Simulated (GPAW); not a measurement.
# TePb2S (R-3m) in GPAW: notebook

The runs below take TePb2S through band structure, equation of state, single point, with PBEsol, r2SCAN, TB-mBJ.

Everything below comes from runs of GPAW 26.7.0. Logs are shortened: lines on timing, memory, paths and dates and some standing lists are left out, and cuts for length are marked. The log counts tension as positive stress, the text compression.

**1. The crystal as given**

The structure is trigonal, space group R-3m (No. 166). Conventional cell: a = 4.444 Å, b = 4.444 Å, c = 21.780 Å, α = 90.00°, β = 90.00°, γ = 120.00°. Pb (site symmetry 3m) is surrounded by 3 S at 3.04 Å and 3 Te at 3.25 Å. Te (site symmetry -3m) is surrounded by 6 Pb at 3.25 Å. S (site symmetry -3m) is surrounded by 6 Pb at 3.04 Å.

The cell comes from a database or a generator and needn't be the stable form of this composition.

**2. Band structure, PBEsol**

run.py reads:

```python
from ase import Atoms
from ase.dft.bandgap import bandgap
from ase.io import write
from ase.units import GPa
from gpaw import GPAW, PW, setup_paths

setup_paths.insert(0, '.')

atoms = Atoms(['Pb', 'Pb', 'Te', 'S'],
              cell=[[2.2219760738, 1.2828584843, 7.2598916063],
                    [-2.2219760738, 1.2828584843, 7.2598916063],
                    [0.0, -2.5657169687, 7.2598916063]],
              scaled_positions=[[0.258288, 0.258288, 0.258288],
                                [0.741712, 0.741712, 0.741712],
                                [0.5, 0.5, 0.5],
                                [0.0, 0.0, 0.0]],
              pbc=True)

calc = GPAW(mode=PW(600),
            xc='PBEsol',
            kpts={'size': (5, 5, 5), 'gamma': True},
            occupations={'name': 'fermi-dirac', 'width': 0.05},
            nbands=33,
            convergence={'density': 1e-05, 'energy': 1e-05},
            maxiter=150,
            txt='gpaw.txt')
atoms.calc = calc
energy = atoms.get_potential_energy()
forces = atoms.get_forces()
stress = atoms.get_stress()
calc.write('gs.gpw')
write('result.traj', atoms)
print(f'Energy: {energy:.6f} eV')
print('Forces (eV/A):')
print(forces.round(4))
print('Stress (GPa):', (stress / GPa).round(3))
print('Fermi level:', round(calc.get_fermi_level(), 4), 'eV')
print(f'Gap: {bandgap(calc)[0]:.4f} eV, direct: {bandgap(calc, direct=True)[0]:.4f} eV')

path = atoms.cell.bandpath('GLB1,BZGX,QFP1Z,LP', npoints=80, eps=1e-4)
bs_calc = calc.fixed_density(kpts=path, symmetry='off', nbands=55,
                             convergence={'bands': 'CBM+6.0', 'eigenstates': 1e-6}, txt='bands.txt')
bs = bs_calc.band_structure()
bs.write('bs.json')
print(f'Gap on the path: {bandgap(bs_calc)[0]:.4f} eV')
```

Potentials or basis: PAW data sets generated in the run's folder for this functional, pw.

On the command line:

```
$ gpaw-setup -f PBEsol Pb S Te
$ OMP_NUM_THREADS=1 python run.py
```

gpaw.txt:

```text
__  _  _
 | _ |_)|_||  |
 |__||  | ||/\| - 26.7.0

Input parameters:
  mode=PW(ecut=600.0),
  convergence={'density': 1e-05, 'energy': 1e-05},
  kpts=MonkhorstPack(size=(5, 5, 5), gamma=True),
  maxiter=150,
  nbands=33,
  occupations=Occupations(name='fermi-dirac', width=0.05),
  xc=XC(name='PBEsol')

Diagonalizing LCAO Hamiltonian
Converting LCAO to pw mode

       Pb

       Te

       Pb

       S

Atoms  # Å, Bohr magnetons
|   | symbol |         x |         y |         z |    initial magnetic moments |
|---|--------|-----------|-----------|-----------|-----------------------------|
| 0 |     Pb | -0.000000 | -0.000000 |  5.625429 | ( 0.0000,  0.0000,  0.0000) |
| 1 |     Pb |  0.000000 | -0.000000 | 16.154246 | ( 0.0000,  0.0000,  0.0000) |
| 2 |     Te |  0.000000 | -0.000000 | 10.889837 | ( 0.0000,  0.0000,  0.0000) |
| 3 |      S |  0.000000 |  0.000000 |  0.000000 | ( 0.0000,  0.0000,  0.0000) |

Unit cell  # Å
| periodic |         x |         y |        z |  lengths |    angles |
|----------|-----------|-----------|----------|----------|-----------|
|      yes |  2.221976 |  1.282858 | 7.259892 | 7.699930 | 33.544838 |
|      yes | -2.221976 |  1.282858 | 7.259892 | 7.699930 | 33.544838 |
|      yes |  0.000000 | -2.565717 | 7.259892 | 7.699930 | 33.544838 |

Number of symmetries: 12
Symmetry operations  # r_c * U_cc + t_c -> r_c
|    | kind |            matrix            |
|----|------|------------------------------|
|  0 |  E   |  1, 0, 0,  0, 1, 0,  0, 0, 1 |
|  1 |  σ   |  1, 0, 0,  0, 0, 1,  0, 1, 0 |
|  2 |  σ   |  0, 1, 0,  1, 0, 0,  0, 0, 1 |
|  3 |  C3  |  0, 1, 0,  0, 0, 1,  1, 0, 0 |
|  4 |  C3  |  0, 0, 1,  1, 0, 0,  0, 1, 0 |
|  5 |  σ   |  0, 0, 1,  0, 1, 0,  1, 0, 0 |
|  6 |  C2  |  0, 0,-1,  0,-1, 0, -1, 0, 0 |
|  7 |  S6  |  0, 0,-1, -1, 0, 0,  0,-1, 0 |
|  8 |  S6  |  0,-1, 0,  0, 0,-1, -1, 0, 0 |
|  9 |  C2  |  0,-1, 0, -1, 0, 0,  0, 0,-1 |
| 10 |  C2  | -1, 0, 0,  0, 0,-1,  0,-1, 0 |
| 11 |  i   | -1, 0, 0,  0,-1, 0,  0, 0,-1 |

BZ-sampling:
  Number of BZ points: 125
  Number of IBZ points: 19

  Monkhorst-Pack size: [5, 5, 5]
  Monkhorst-Pack shift: [0, 0, 0]

K-points  # in reciprocal-cell coordinates
|     |                                coordinates |     weight |
|-----|--------------------------------------------|------------|
|   0 | (  0.00000000,   0.00000000,   0.00000000) | 0.00800000 |
|   1 | (  0.20000000,   0.00000000,  -0.20000000) | 0.04800000 |
|   2 | (  0.20000000,   0.00000000,   0.00000000) | 0.04800000 |
|   3 | (  0.20000000,   0.20000000,  -0.20000000) | 0.04800000 |
|   4 | (  0.20000000,   0.20000000,   0.00000000) | 0.04800000 |
|   5 | (  0.20000000,   0.20000000,   0.20000000) | 0.01600000 |
|   6 | (  0.40000000,  -0.20000000,  -0.20000000) | 0.04800000 |
|   7 | (  0.40000000,   0.00000000,  -0.40000000) | 0.04800000 |
|   8 | (  0.40000000,   0.00000000,  -0.20000000) | 0.09600000 |
|   9 | (  0.40000000,   0.00000000,   0.00000000) | 0.04800000 |
| ... |                                            |            |
|  18 | (  0.40000000,   0.40000000,   0.40000000) | 0.01600000 |

Plane wave coefficients: 4163
Cutoff: 600.0 eV

Spin-components: 1 (collinear spins)
Bands:           33
Projectors:      22
Spin-degeneracy: 2
Datatype:        complex128

Parallelization:
  kpt:    1
  domain: 1
  band:   1

Density:
  Valence electrons: 40.0
  Components: 1
  Grid points: [45 45 45]
  Charge: 0.0  # |e|

Potential:
  Grid points: [45 45 45]

species:
  Pb:
    name:    Lead
    Z:       82.0
    valence: 14
    core:    68
    charge:  0.0  # [|e|]
    compensation charges:
      type: gauss
      rc: 0.38  # [Å]
      lmax: 2
    cutoffs:
      filter: 2.36  # [Å]
      core: 2.43  # [Å]
    projectors
    | kind |    occ | energy [eV] | rcut [Å] |
    |------|--------|-------------|----------|
    |   6s |  2.000 |     -12.024 |    1.259 |
    |   6p |  2.000 |      -3.525 |    1.275 |
    |   5d | 10.000 |     -21.194 |    1.217 |
    |    s |        |      15.187 |    1.259 |
    |    p |        |      23.686 |    1.275 |
    |    d |        |       6.017 |    1.217 |

    Using partial waves for Pb as LCAO basis

  Te:
    name:    Tellurium
    Z:       52.0
    valence: 6
    core:    46
    charge:  0.0  # [|e|]
    compensation charges:
      type: gauss
      rc: 0.36  # [Å]
      lmax: 2
    cutoffs:
      filter: 2.09  # [Å]
      core: 3.17  # [Å]
    projectors
    | kind |    occ | energy [eV] | rcut [Å] |
    |------|--------|-------------|----------|
    |   5s |  2.000 |     -15.132 |    1.180 |
    |   5p |  4.000 |      -5.970 |    1.196 |
    |    s |        |      12.080 |    1.180 |
    |    p |        |      21.241 |    1.196 |
    |    d |        |       0.000 |    1.238 |

    Using partial waves for Te as LCAO basis

  S:
    name:    Sulfur
    Z:       16.0
    valence: 6
    core:    10
    charge:  0.0  # [|e|]
    compensation charges:
      type: gauss
      rc: 0.24  # [Å]
      lmax: 2
    cutoffs:
      filter: 1.77  # [Å]
      core: 1.66  # [Å]
    projectors
    | kind |    occ | energy [eV] | rcut [Å] |
    |------|--------|-------------|----------|
    |   3s |  2.000 |     -17.192 |    0.974 |
    |   3p |  4.000 |      -6.978 |    0.979 |
    |    s |        |      10.020 |    0.974 |
    |    p |        |      20.234 |    0.979 |
    |    d |        |       0.000 |    0.900 |

    Using partial waves for S as LCAO basis

Reference energy: -1329798.096429  # eV

eigensolver:
  PPCG
  Converge bands: occupied
  niter=2

density mixing:
  MSR1-Mixer
  Pratt-step length: 0.05
  Maximum mixing coefficient: 0.75
  Old densities: 10
  SVD Regularization: 0.005
  Good broyden scale: 1.0
  Trust region scale: 1.0
  Backstep threshold: 4.0
  History deletion threshold: 6.0
  Fourier metric: weight=20.0, sigma=0.015

occupation numbers:
  Fermi-Dirac:
    width: 0.0500  # eV

poisson solver:
  ecut: 4800.0  # eV

xc functional:
  name: PBEsol with 2 nearest neighbor stencil

convergence criteria:
- Maximum integral of absolute [dens]ity change: 1e-05 electrons / valence electron
- Maximum [total energy] change in last 3 cyles: 1e-05 eV / valence electron
- Maximum integral of absolute [eigenst]ate change: 4e-08 eV^2 / valence electron
maximum number of iterations: 150

SCF iterations
|iter     | |      energy | eigst |  dens |
|---------|-|-------------|-------|-------|
|iter:   1| |  -18.667041 | -0.05 |       |
|iter:   2| |  -18.527651 | -1.78 | -1.25 |
|iter:   3| |  -18.089840 | -1.79 | -1.30 |
|iter:   4| |  -18.086466 | -3.57 | -1.82 |
|iter:   5| |  -18.088275 | -3.89 | -2.19 |
|iter:   6| |  -18.086424 | -4.30 | -2.58 |
|iter:   7| |  -18.086442 | -5.68 | -3.23 |
|iter:   8| |  -18.086445c| -6.61 | -3.71 |
|iter:   9| |  -18.086445c| -7.88c| -4.46 |
|iter:  10| |  -18.086445c| -8.09c| -4.97 |
|iter:  11| |  -18.086445c| -8.49c| -5.64c|

Converged in 11 steps
Energy contributions relative to reference atoms: (reference = -1329798.096429)

Energy contributions:
  Kinetic:          25.189936
  Coulomb:         -27.980370
  Zero:              0.138398
  External:          0.000000
  Xc:              -15.434398
  Entropy:          -0.000023
  Spinorbit:         0.000000
  ----------------------------
  Free energy:     -18.086457
  Extrapolated:    -18.086445

dipole moment: (0.000000, 0.000000, -69.919872)  # |e|*Ang

Fermi level: 5.562
Eigenvalues  # (at kpt = [0.000, 0.000, 0.000])
| band index |      eig [eV] | occ [0-2] |
|------------|---------------|-----------|
|          0 |       -11.396 |     2.000 |
|        ... |               |           |
|         12 |        -3.150 |     2.000 |
|         13 |        -0.677 |     2.000 |
|         14 |         3.332 |     2.000 |
|         15 |         3.332 |     2.000 |
|         16 |         3.701 |     2.000 |
|         17 |         4.583 |     2.000 |
[... 8 lines left out ...]
|         26 |        11.413 |     0.000 |
|         27 |        11.556 |     0.000 |
|        ... |               |           |
|         32 |        13.793 |     0.000 |

Gap: 0.627 eV
Transition (v -> c):
  (s=0, k=0, n=19, [0.00, 0.00, 0.00]) -> (s=0, k=0, n=20, [0.00, 0.00, 0.00])
No difference between direct/indirect transitions

Forces  # eV/Ang
|        x |        y |        z |
|----------|----------|----------|
|  0.00000 | -0.00000 |  0.01628 |  # Pb   0
|  0.00000 |  0.00000 | -0.01628 |  # Pb   1
|  0.00000 | -0.00000 | -0.00000 |  # Te   2
| -0.00000 |  0.00000 |  0.00000 |  # S    3

Stress tensor  # eV/Ang^3
|         x |         y |         z |
|-----------|-----------|-----------|
|  0.017664 | -0.000000 | -0.000000 |
| -0.000000 |  0.017664 |  0.000000 |
| -0.000000 |  0.000000 |  0.017898 |

# Writing to gs.gpw (mode='')
```

stdout:

```text
<dir> UserWarning: The angles between your unit-cell vectors are 33.5, 33.5 and 33.5 degrees.  Results may be wrong!  Please Niggli-reduce your unit-cell so that the angles are closer to 90 degrees:

  from ase.build import niggli_reduce
  niggli_reduce(atoms)

  warnings.warn(
Energy: -18.086445 eV
Forces (eV/A):
[[ 0.     -0.      0.0163]
 [ 0.      0.     -0.0163]
 [ 0.     -0.     -0.    ]
 [-0.      0.      0.    ]]
Stress (GPa): [ 2.83   2.83   2.868  0.    -0.    -0.   ]
Fermi level: 5.5621 eV
Gap: 0.6272 eV, direct: 0.6272 eV
Gap on the path: 0.5158 eV
```

It took 6.5 min on 1 thread of Intel Xeon 6975P-C (Granite Rapids), shared host; peak memory 0.75 GiB.

What came out:

- Free energy: -18.0865 eV
- Pressure: -2.8 GPa
- Largest force: 0.016 eV/Å
- Band gap on the k mesh: 0.63 eV, direct
- Band gap along the path: 0.52 eV, indirect (least direct gap 0.55 eV)

Forces on the atoms (eV/Å):
```
Pb   0.000  0.000  0.016
Pb   0.000  0.000 -0.016
Te   0.000  0.000  0.000
S    0.000  0.000  0.000
```

Levels at the corners of the path, in eV from the valence-band top:
```
point  band 16  band 17  band 18  band 19  band 20  band 21  band 22  band 23  band 24  band 25
    Γ    -1.92    -1.55    -0.67    -0.67     0.00     0.63     1.60     1.60     4.46     4.46
    L    -3.07    -2.64    -1.97    -1.88    -1.74     2.97     3.03     3.36     3.50     3.72
   B1    -3.65    -2.68    -2.32    -1.30    -1.28     2.18     2.45     3.09     4.05     4.58
    B    -3.65    -2.68    -2.32    -1.30    -1.28     2.18     2.45     3.09     4.05     4.58
    Z    -1.91    -1.00    -0.85    -0.78    -0.78     2.19     2.48     2.61     2.61     2.98
    Γ    -1.92    -1.55    -0.67    -0.67     0.00     0.63     1.60     1.60     4.46     4.46
    X    -3.27    -3.05    -2.07    -1.76    -0.64     1.61     2.70     3.09     4.11     4.59
    Q    -3.27    -3.05    -2.07    -1.76    -0.64     1.61     2.70     3.09     4.11     4.59
    F    -2.95    -2.83    -1.14    -1.00    -0.03     0.52     1.64     1.68     3.65     5.15
   P1    -2.89    -2.74    -1.76    -1.16    -0.54     1.04     1.93     2.39     3.73     5.08
    Z    -1.91    -1.00    -0.85    -0.78    -0.78     2.19     2.48     2.61     2.61     2.98
    L    -3.07    -2.64    -1.97    -1.88    -1.74     2.97     3.03     3.36     3.50     3.72
    P    -2.89    -2.74    -1.76    -1.16    -0.54     1.04     1.93     2.39     3.73     5.08
```

Caveat: spin-orbit coupling is left out, which as a rule narrows the gap of such compounds by several tenths of an eV; the mesh misses the band edges, which the band path finds closer together; the program warned that so skewed a cell can give wrong results.

(Continued in part 2 of 2.)
